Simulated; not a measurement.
# Ti on a Zr site in ZrS2, part 3 of 4

A defect calculation: Ti on a Zr site in ZrS2, supercell of 72 sites, in the charges +1, 0, -1.

DFT PBE, scalar-relativistic, plane waves, PAW. The steps go on from the part before.

## 17. The log goes on: Ti on a Zr site (a), charge +1, atoms relaxed at the host's cell, started again with a moment of 3 muB

The log, continued, cut to the lines that bear on the results:

```text
Spin contamination: 0.0003 ħ² per cell (⟨S²⟩ above its minimum at these occupations)
[...]
Free energy (F): -142142.407635 eV
[...]
E sigma→0 (E₀):  -142142.404783 eV
Entropy (-TS):   -0.005704 eV (-0.079 meV/atom)
Fermi energy:    4.970142 eV
[...]
--- Forces (eV/Å), atoms counted from 1 ---
  atom   1  Ti    -0.00000000     0.00000000     0.00000000
  atom   2  Zr    -0.00000000    -0.00000000     0.00000000
[...]
  F (periodic)     = -142142.407635  (uncorrected; the corrections below are reported, never added to it)
[...]
  F Makov-Payne    = -142142.432299  (F + E_corr1; no measured alignment; for a localised charge, not one spread in a band: unchecked)
  no potential alignment in this run, which stands beside a crystal: run the host's input off dft write-host-input, and read the two finished runs by dft place-levels (neither reads a slab, a wire or a sheet, whose cell leaves a vacuum)
--- Band table (eV) ---
[...]
```

## 18. More of the same log: Ti on a Zr site (a), charge +1, atoms relaxed at the host's cell, started again with a moment of 3 muB

The log, continued:

```text
[... 1 line left out ...]
--- Relaxed structure (2 steps of the walk, 2 accepted, 0 SCFs on fresh bases) ---
  F+E_penalty+E_count = -142142.40763513 eV   max|allowed force component| = 2.222e-3 eV/Å
  atoms:
    - { symbol: Ti, position: [0.8333333333333333, 0.16666666666666669, 0.0] }
    - { symbol: Zr, position: [0.8333333333333333, 0.16666666666666669, 0.49999999999999994] }
    - { symbol: Zr, position: [0.5026460226666666, 0.0013230113333333455, 0.0] }
    - { symbol: Zr, position: [0.5000129854333332, 6.492716666710313e-6, 0.49999999999999994] }
    - { symbol: Zr, position: [0.667989678, 0.3320103220000001, 0.0] }
    - { symbol: Zr, position: [0.6666731593833333, 0.3333268406166667, 0.49999999999999994] }
    - { symbol: Zr, position: [0.33333333333333326, 0.16666666666666669, 0.0] }
    - { symbol: Zr, position: [0.33333333333333326, 0.16666666666666669, 0.49999999999999994] }
    - { symbol: Zr, position: [-0.0013230113333333891, 0.0013230113333333455, 0.0] }
    - { symbol: Zr, position: [-6.4927166667858134e-6, 6.492716666710313e-6, 0.49999999999999994] }
    - { symbol: Zr, position: [0.8333333333333333, 0.6666666666666669, 0.0] }
    - { symbol: Zr, position: [0.8333333333333333, 0.6666666666666669, 0.49999999999999994] }
    - { symbol: Zr, position: [0.5, 0.5, 0.0] }
    - { symbol: Zr, position: [0.5, 0.5, 0.49999999999999994] }
    - { symbol: Zr, position: [0.164020644, 0.332010322, 0.0] }
    - { symbol: Zr, position: [0.16665368123333324, 0.3333268406166666, 0.49999999999999994] }
    - { symbol: Zr, position: [0.6679896779999999, 0.835979356, 0.0] }
    - { symbol: Zr, position: [0.6666731593833333, 0.8333463187666665, 0.49999999999999994] }
    - { symbol: Zr, position: [0.3333333333333333, 0.6666666666666667, 0.0] }
    - { symbol: Zr, position: [0.3333333333333333, 0.6666666666666667, 0.49999999999999994] }
    - { symbol: Zr, position: [-0.001323011333333346, 0.4973539773333333, 0.0] }
    - { symbol: Zr, position: [-6.492716666806064e-6, 0.4999870145666668, 0.49999999999999994] }
    - { symbol: Zr, position: [0.16666666666666652, 0.8333333333333334, 0.0] }
    - { symbol: Zr, position: [0.16666666666666652, 0.8333333333333334, 0.49999999999999994] }
    - { symbol: S, position: [0.8333333333333333, 0.33333314396666675, 0.3925926583] }
    - { symbol: S, position: [0.8333333333333331, 0.3254551029166667, 0.8954299636999999] }
    - { symbol: S, position: [0.5000048684333332, 0.1666666666666667, 0.39258710979999994] }
    - { symbol: S, position: [0.5005981512833332, 0.16666666666666669, 0.8926868531999999] }
    - { symbol: S, position: [0.6666695139333331, 0.4999974223666667, 0.39259836589999997] }
    - { symbol: S, position: [0.6669432564833331, 0.4991479076166667, 0.8929661593999999] }
    - { symbol: S, position: [0.33332790843333326, 0.33333048606666676, 0.39259836589999997] }
    - { symbol: S, position: [0.3322046511333333, 0.33305674351666675, 0.8929661593999999] }
    - { symbol: S, position: [-1.8936666672242364e-7, 0.16666666666666674, 0.3925926583] }
    - { symbol: S, position: [-0.007878230416666729, 0.16666666666666674, 0.8954299636999999] }
    - { symbol: S, position: [0.8333333333333333, 0.8333382017666666, 0.39258710979999994] }
    - { symbol: S, position: [0.8333333333333333, 0.8339314846166668, 0.8926868531999999] }
    - { symbol: S, position: [0.5000025776333332, 0.6666720915666666, 0.39259836589999997] }
    - { symbol: S, position: [0.5008520923833332, 0.6677953488666666, 0.8929661593999999] }
    - { symbol: S, position: [0.16666179823333327, 0.49999513156666664, 0.39258710979999994] }
    - { symbol: S, position: [0.16606851538333328, 0.49940184871666676, 0.8926868531999999] }
    - { symbol: S, position: [0.6666668560333332, 1.8936666667924383e-7, 0.3925926583] }
    - { symbol: S, position: [0.6745448970833333, 0.007878230416666687, 0.8954299636999999] }
    - { symbol: S, position: [0.33333875823333325, 0.8333359109666668, 0.39259836589999997] }
    - { symbol: S, position: [0.3344620155333332, 0.8341854257166665, 0.8929661593999999] }
    - { symbol: S, position: [-2.8472666667167523e-6, 0.6666612417666667, 0.39259836589999997] }
    - { symbol: S, position: [-0.000276589816666728, 0.6655379844666667, 0.8929661593999999] }
    - { symbol: S, position: [0.16666408903333318, 1.0000028472666667, 0.39259836589999997] }
    - { symbol: S, position: [0.16581457428333324, 1.0002765898166666, 0.8929661593999999] }
    - { symbol: S, position: [0.6745448970833332, 0.16666666666666674, 0.10457003629999999] }
    - { symbol: S, position: [0.6666668560333332, 0.16666666666666674, 0.6074073417] }
    - { symbol: S, position: [0.33446201553333327, 1.0002765898166666, 0.10703384059999999] }
    - { symbol: S, position: [0.33333875823333325, 1.0000028472666667, 0.6074016341] }
    - { symbol: S, position: [0.5008520923833332, 0.3330567435166667, 0.10703384059999999] }
    - { symbol: S, position: [0.5000025776333332, 0.3333304860666667, 0.6074016341] }
    - { symbol: S, position: [0.16606851538333328, 0.1666666666666667, 0.10731314679999998] }
    - { symbol: S, position: [0.16666179823333327, 0.1666666666666667, 0.6074128902] }
    - { symbol: S, position: [0.8333333333333333, 0.007878230416666685, 0.10457003629999999] }
    - { symbol: S, position: [0.8333333333333333, 1.893666666792438e-7, 0.6074073417] }
    - { symbol: S, position: [0.6669432564833331, 0.6677953488666666, 0.10703384059999999] }
    - { symbol: S, position: [0.6666695139333332, 0.6666720915666666, 0.6074016341] }
    - { symbol: S, position: [0.3322046511333333, 0.4991479076166667, 0.10703384059999999] }
    - { symbol: S, position: [0.3333279084333333, 0.4999974223666667, 0.6074016341] }
    - { symbol: S, position: [-0.007878230416666715, 0.3254551029166667, 0.10457003629999999] }
    - { symbol: S, position: [-1.8936666668079027e-7, 0.33333314396666675, 0.6074073417] }
    - { symbol: S, position: [0.5005981512833332, 0.8339314846166668, 0.10731314679999998] }
    - { symbol: S, position: [0.5000048684333332, 0.8333382017666667, 0.6074128902] }
    - { symbol: S, position: [0.16581457428333327, 0.6655379844666667, 0.10703384059999999] }
    - { symbol: S, position: [0.16666408903333318, 0.6666612417666667, 0.6074016341] }
    - { symbol: S, position: [0.8333333333333333, 0.4994018487166667, 0.10731314679999998] }
    - { symbol: S, position: [0.8333333333333333, 0.49999513156666664, 0.6074128902] }
    - { symbol: S, position: [-0.000276589816666728, 0.8341854257166668, 0.10703384059999999] }
    - { symbol: S, position: [-2.8472666667167523e-6, 0.8333359109666668, 0.6074016341] }
--- Löwdin populations: 72 sites ---
  site symbol       q [e]    m [muB]
     0     Ti     11.0951     0.0092
     1     Zr     11.1471     0.0053
     2     Zr     11.1422     0.0056
     3     Zr     11.1473     0.0053
     4     Zr     11.1422     0.0056
     5     Zr     11.1473     0.0053
     6     Zr     11.1418     0.0053
     7     Zr     11.1472     0.0053
     8     Zr     11.1422     0.0056
     9     Zr     11.1473     0.0053
    10     Zr     11.1418     0.0053
    11     Zr     11.1472     0.0053
    12     Zr     11.1381     0.0054
    13     Zr     11.1472     0.0053
    14     Zr     11.1422     0.0056
    15     Zr     11.1473     0.0053
    16     Zr     11.1422     0.0056
    17     Zr     11.1473     0.0053
    18     Zr     11.1418     0.0053
    19     Zr     11.1472     0.0053
    20     Zr     11.1422     0.0056
    21     Zr     11.1473     0.0053
    22     Zr     11.1381     0.0054
    23     Zr     11.1472     0.0053
    24      S      6.3370    -0.0230
    25      S      6.3424    -0.0263
    26      S      6.3378    -0.0229
    27      S      6.3355    -0.0240
    28      S      6.3375    -0.0230
    29      S      6.3433    -0.0229
    30      S      6.3375    -0.0230
    31      S      6.3433    -0.0229
    32      S      6.3370    -0.0230
    33      S      6.3424    -0.0263
    34      S      6.3378    -0.0229
    35      S      6.3355    -0.0240
    36      S      6.3375    -0.0230
    37      S      6.3433    -0.0229
    38      S      6.3378    -0.0229
    39      S      6.3355    -0.0240
    40      S      6.3370    -0.0230
    41      S      6.3424    -0.0263
    42      S      6.3375    -0.0230
    43      S      6.3433    -0.0229
    44      S      6.3375    -0.0230
    45      S      6.3433    -0.0229
    46      S      6.3375    -0.0230
    47      S      6.3433    -0.0229
    48      S      6.3424    -0.0263
    49      S      6.3370    -0.0230
    50      S      6.3433    -0.0229
    51      S      6.3375    -0.0230
    52      S      6.3433    -0.0229
    53      S      6.3375    -0.0230
    54      S      6.3355    -0.0240
    55      S      6.3378    -0.0229
    56      S      6.3424    -0.0263
    57      S      6.3370    -0.0230
    58      S      6.3433    -0.0229
    59      S      6.3375    -0.0230
    60      S      6.3433    -0.0229
    61      S      6.3375    -0.0230
    62      S      6.3424    -0.0263
    63      S      6.3370    -0.0230
    64      S      6.3355    -0.0240
    65      S      6.3378    -0.0229
    66      S      6.3433    -0.0229
    67      S      6.3375    -0.0230
    68      S      6.3355    -0.0240
    69      S      6.3378    -0.0229
    70      S      6.3433    -0.0229
    71      S      6.3375    -0.0230
  spilling = 0.005733 (of n_electrons = 575.000000)
```

Wall time 85 s (4 threads of Arm Neoverse V2, shared host); peak memory 3.9 GiB.

The steps of the relaxation:

```tsv
step	energy from step 1 (eV/cell)	largest force component (eV/Å)
1	0.0000	0.0022
2	0.0000	0.0022
```

Step 1 is the start. Step 2 solves the same geometry again.

The cell's moment is -1.00 μB; within the atoms' spheres the largest parts sit on no single atom.

Both starts end within 3 meV of each other, with 1.00 and 1.00 μB.

## 19. Relaxing the defect, charge -1


File input.yaml:

```yaml
crystal:
  lattice:
    - [0.0, -12.7659365611, 0.0]
    - [11.055625365, 6.3829682806, 0.0]
    - [0.0, 0.0, 13.5158129786]
  atoms:
    - { symbol: Ti, position: [0.8333333333, 0.1666666667, 0.0], spin: 2.0 }
    - { symbol: Zr, position: [0.8333333333, 0.1666666667, 0.5] }
    - { symbol: Zr, position: [0.5026479394, 0.0013239697, 0.0] }
    - { symbol: Zr, position: [0.5000116468, 5.8234e-06, 0.5] }
    - { symbol: Zr, position: [0.6679906363, 0.3320093637, 0.0] }
    - { symbol: Zr, position: [0.6666724901, 0.3333275099, 0.5] }
    - { symbol: Zr, position: [0.3333333333, 0.1666666667, 0.0] }
    - { symbol: Zr, position: [0.3333333333, 0.1666666667, 0.5] }
    - { symbol: Zr, position: [-0.0013239697, 0.0013239697, 0.0] }
    - { symbol: Zr, position: [-5.8234e-06, 5.8234e-06, 0.5] }
    - { symbol: Zr, position: [0.8333333333, 0.6666666667, 0.0] }
    - { symbol: Zr, position: [0.8333333333, 0.6666666667, 0.5] }
    - { symbol: Zr, position: [0.5, 0.5, 0.0] }
    - { symbol: Zr, position: [0.5, 0.5, 0.5] }
    - { symbol: Zr, position: [0.1640187273, 0.3320093637, 0.0] }
    - { symbol: Zr, position: [0.1666550198, 0.3333275099, 0.5] }
    - { symbol: Zr, position: [0.6679906363, 0.8359812727, 0.0] }
    - { symbol: Zr, position: [0.6666724901, 0.8333449802, 0.5] }
    - { symbol: Zr, position: [0.3333333333, 0.6666666667, 0.0] }
    - { symbol: Zr, position: [0.3333333333, 0.6666666667, 0.5] }
    - { symbol: Zr, position: [-0.0013239697, 0.4973520606, 0.0] }
    - { symbol: Zr, position: [-5.8234e-06, 0.4999883532, 0.5] }
    - { symbol: Zr, position: [0.1666666667, 0.8333333333, 0.0] }
    - { symbol: Zr, position: [0.1666666667, 0.8333333333, 0.5] }
    - { symbol: S, position: [0.8333333333, 0.3333329809, 0.3927622198] }
    - { symbol: S, position: [0.8333333333, 0.3255808637, 0.8957021695] }
    - { symbol: S, position: [0.5000044171, 0.1666666667, 0.3927553643] }
    - { symbol: S, position: [0.5005214505, 0.1666666667, 0.8928640829] }
    - { symbol: S, position: [0.6666699692, 0.4999983004, 0.3927698844] }
    - { symbol: S, position: [0.6669275097, 0.4991433906, 0.893124732] }
    - { symbol: S, position: [0.3333283311, 0.3333300308, 0.3927698844] }
    - { symbol: S, position: [0.3322158809, 0.3330724903, 0.893124732] }
    - { symbol: S, position: [-3.524e-07, 0.1666666667, 0.3927622198] }
    - { symbol: S, position: [-0.0077524697, 0.1666666667, 0.8957021695] }
    - { symbol: S, position: [0.8333333333, 0.8333377504, 0.3927553643] }
    - { symbol: S, position: [0.8333333333, 0.8338547839, 0.8928640829] }
    - { symbol: S, position: [0.5000016996, 0.6666716689, 0.3927698844] }
    - { symbol: S, position: [0.5008566094, 0.6677841191, 0.893124732] }
    - { symbol: S, position: [0.1666622496, 0.4999955829, 0.3927553643] }
    - { symbol: S, position: [0.1661452161, 0.4994785495, 0.8928640829] }
    - { symbol: S, position: [0.6666670191, 3.524e-07, 0.3927622198] }
    - { symbol: S, position: [0.6744191363, 0.0077524697, 0.8957021695] }
    - { symbol: S, position: [0.3333383355, 0.833335033, 0.3927698844] }
    - { symbol: S, position: [0.3344507858, 0.8341899428, 0.893124732] }
    - { symbol: S, position: [-3.3026e-06, 0.6666616645, 0.3927698844] }
    - { symbol: S, position: [-0.000260843, 0.6655492142, 0.893124732] }
    - { symbol: S, position: [0.166664967, 1.0000033026, 0.3927698844] }
    - { symbol: S, position: [0.1658100572, 1.000260843, 0.893124732] }
    - { symbol: S, position: [0.6744191363, 0.1666666667, 0.1042978305] }
    - { symbol: S, position: [0.6666670191, 0.1666666667, 0.6072377802] }
    - { symbol: S, position: [0.3344507858, 1.000260843, 0.106875268] }
    - { symbol: S, position: [0.3333383355, 1.0000033026, 0.6072301156] }
    - { symbol: S, position: [0.5008566094, 0.3330724903, 0.106875268] }
    - { symbol: S, position: [0.5000016996, 0.3333300308, 0.6072301156] }
    - { symbol: S, position: [0.1661452161, 0.1666666667, 0.1071359171] }
    - { symbol: S, position: [0.1666622496, 0.1666666667, 0.6072446357] }
    - { symbol: S, position: [0.8333333333, 0.0077524697, 0.1042978305] }
    - { symbol: S, position: [0.8333333333, 3.524e-07, 0.6072377802] }
    - { symbol: S, position: [0.6669275097, 0.6677841191, 0.106875268] }
    - { symbol: S, position: [0.6666699692, 0.6666716689, 0.6072301156] }
    - { symbol: S, position: [0.3322158809, 0.4991433906, 0.106875268] }
    - { symbol: S, position: [0.3333283311, 0.4999983004, 0.6072301156] }
    - { symbol: S, position: [-0.0077524697, 0.3255808637, 0.1042978305] }
    - { symbol: S, position: [-3.524e-07, 0.3333329809, 0.6072377802] }
    - { symbol: S, position: [0.5005214505, 0.8338547839, 0.1071359171] }
    - { symbol: S, position: [0.5000044171, 0.8333377504, 0.6072446357] }
    - { symbol: S, position: [0.1658100572, 0.6655492142, 0.106875268] }
    - { symbol: S, position: [0.166664967, 0.6666616645, 0.6072301156] }
    - { symbol: S, position: [0.8333333333, 0.4994785495, 0.1071359171] }
    - { symbol: S, position: [0.8333333333, 0.4999955829, 0.6072446357] }
    - { symbol: S, position: [-0.000260843, 0.8341899428, 0.106875268] }
    - { symbol: S, position: [-3.3026e-06, 0.833335033, 0.6072301156] }
  host:
    lattice:
      - [3.685208455, 0.0, 0.0]
      - [-1.8426042275, 3.1914841403, 0.0]
      - [0.0, 0.0, 6.7579064893]
    atoms:
      - { symbol: Zr, position: [0.0, 0.0, 0.0] }
      - { symbol: S, position: [0.6666666667, 0.3333333333, 0.7856835549] }
      - { symbol: S, position: [0.3333333333, 0.6666666667, 0.2143164451] }
total_charge: -1
basis:
  ecutwfc: 420
  xc_grid: 2
kpoints:
  mp_grid: { grid: [1, 1, 1], shift: [0.0, 0.0, 0.0] }
hamiltonian:
  xc: pbe
scf:
  occupations: { method: gaussian, width: 0.01 }
output:
  forces: true
  stress: false
  eigenvalues: true
  populations: true
  charged_corrections:
    defect_position: [0.83333333, 0.16666667, 0.0]
    epsilon: [[53.0164, 0.0, 0.0], [0.0, 53.0164, 0.0], [0.0, 0.0, 3.7275]]
magnetization:
  spin_polarized: true
relax:
  adjacent_minimum: "off"
  f_tol: 0.025
  max_steps: 45
```

Command:

```sh
$ dft run input.yaml --threads 4 --pin off --max-ram 8192MiB --backend cpu --events-out ev --progress --plain --runs-dir out
```

The program printed, cut to the lines that bear on the results:

```text
Warning: RAYON_NUM_THREADS=4 ignored (pool sized by the plan → 4); use --threads N
[...]
Pseudopotentials: kind: paw
Pseudopotential: Ti, paw, valence charge 12, recommended cutoff 420 eV (normal), Ti.paw
Pseudopotential: Zr, paw, valence charge 12, recommended cutoff 420 eV (normal), Zr.paw
Pseudopotential: S, paw, valence charge 6, recommended cutoff 420 eV (normal), S.paw
Functional definition: PBE
[...]
Crystal: 72 atoms, lattice volume = 1907.560 Å³
[...]
relax step   2: F+E_penalty+E_count = -142131.42174739 eV  Δ(F+E_penalty+E_count) = -1.025e-3 eV  max|allowed force component| = 1.079e-1 eV/Å  Δτ_max = 0.0230 Å  (12 SCF iters, dr2 threshold 1.20e-6 eV, accepted)
SCF iter   1: F=—  HF=-142131.435432 eV  |F-HF|=—  |Δ(HF+E_count)|=         —  Δρ=2.93e-4 (↑2.93e-4 ↓2.62e-4)  dr2=6.10e-3  dr2_m=1.47e-4  M=1.000 μB ∫|m|=1.208 μB  β_m=0.65  ethr=1.67e-5  ⟨swp⟩=3.0  Hψ=1257  notcnv=0  defer=127
[...]
spin=Collinear: Resta preconditioning applied to the charge; magnetization (m = ρ↑ − ρ↓) channel mixes plain (no charge-response kernel on spin).
```

## 20. More of the same log: Ti on a Zr site (a), charge -1, atoms relaxed at the host's cell

Output, continued, cut to the lines that bear on the results:

```text
SCF iter   2: F=—  HF=-142131.433653 eV  |F-HF|=—  |Δ(HF+E_count)|=   1.78e-3  Δρ=9.97e-5 (↑9.97e-5 ↓9.67e-5)  dr2=6.11e-4  dr2_m=4.69e-6  M=1.000 μB ∫|m|=1.208 μB  β_m=0.56  ethr=1.06e-6  ⟨swp⟩=2.0  Hψ=1127  notcnv=0  defer=129
[...]
relax step   3: F+E_penalty+E_count = -142131.43361737 eV  Δ(F+E_penalty+E_count) = -1.187e-2 eV  max|allowed force component| = 2.014e-2 eV/Å  Δτ_max = 0.0125 Å  (12 SCF iters, dr2 threshold 7.28e-7 eV, accepted)
[...]
  F (periodic)     = -142131.433617  (uncorrected; the corrections below are reported, never added to it)
[...]
  F Makov-Payne    = -142131.458281  (F + E_corr1; no measured alignment; for a localised charge, not one spread in a band: unchecked)
  no potential alignment in this run, which stands beside a crystal: run the host's input off dft write-host-input, and read the two finished runs by dft place-levels (neither reads a slab, a wire or a sheet, whose cell leaves a vacuum)
--- Band table (eV) ---
```

## 21. The log goes on: Ti on a Zr site (a), charge -1, atoms relaxed at the host's cell

The log, continued, cut to the lines that bear on the results:

```text
[...]
--- Relaxed structure (4 steps of the walk, 4 accepted, 0 SCFs on fresh bases) ---
  F+E_penalty+E_count = -142131.43361738 eV   max|allowed force component| = 2.013e-2 eV/Å
  atoms:
    - { symbol: Ti, position: [0.8333333333333333, 0.16666666666666669, -3.43151830187376e-20] }
    - { symbol: Zr, position: [0.8333333333333333, 0.16666666666666669, 0.49999999999999994] }
[...]
    - { symbol: S, position: [0.16584309980155224, 0.6657089173380002, 0.10691714519884056] }
    - { symbol: S, position: [0.166669071071028, 0.6667326568405721, 0.6072786890515705] }
    - { symbol: S, position: [0.8333333333333333, 0.49967688422196677, 0.10804071660812538] }
    - { symbol: S, position: [0.8333333333333333, 0.49998882970602715, 0.6079428675882736] }
    - { symbol: S, position: [-0.00013418246355240138, 0.8341569001984477, 0.10691714519884056] }
```

## 22. The log goes on: Ti on a Zr site (a), charge -1, atoms relaxed at the host's cell

The log, continued, cut to the lines that bear on the results:

```text
    - { symbol: S, position: [6.35857695438502e-5, 0.833330928928972, 0.6072786890515705] }
--- Löwdin populations: 72 sites ---
  site symbol       q [e]    m [muB]
     0     Ti     11.1248     0.2272
     1     Zr     11.1765     0.0368
     2     Zr     11.1679     0.0352
     3     Zr     11.1695     0.0252
     4     Zr     11.1679     0.0352
     5     Zr     11.1695     0.0252
     6     Zr     11.1629     0.0187
[...]
    59      S      6.3603    -0.0008
    60      S      6.3751    -0.0007
    61      S      6.3603    -0.0008
    62      S      6.3741    -0.0057
    63      S      6.3596    -0.0007
    64      S      6.3730     0.0092
    65      S      6.3669     0.0075
    66      S      6.3751    -0.0007
    67      S      6.3603    -0.0008
    68      S      6.3730     0.0092
    69      S      6.3669     0.0075
    70      S      6.3751    -0.0007
    71      S      6.3603    -0.0008
  spilling = 0.005744 (of n_electrons = 577.000000)
```

It took 2.9 min on 4 threads of Arm Neoverse V2, shared host; peak memory 3.9 GiB.

Relaxation path:

```tsv
step	energy from step 1 (eV/cell)	largest force component (eV/Å)
1	0.0000	0.1385
2	-0.0010	0.1079
3	-0.0129	0.0201
4	-0.0129	0.0201
```

Step 1 is the start. Step 4 solves the same geometry again.

The largest move, 0.01 Å, is shared by several atoms, S69 among them.

Total moment 1.00 μB. The largest moments inside atomic spheres (μB): Ti1 (0.17).

(Continued in part 4 of 4.)
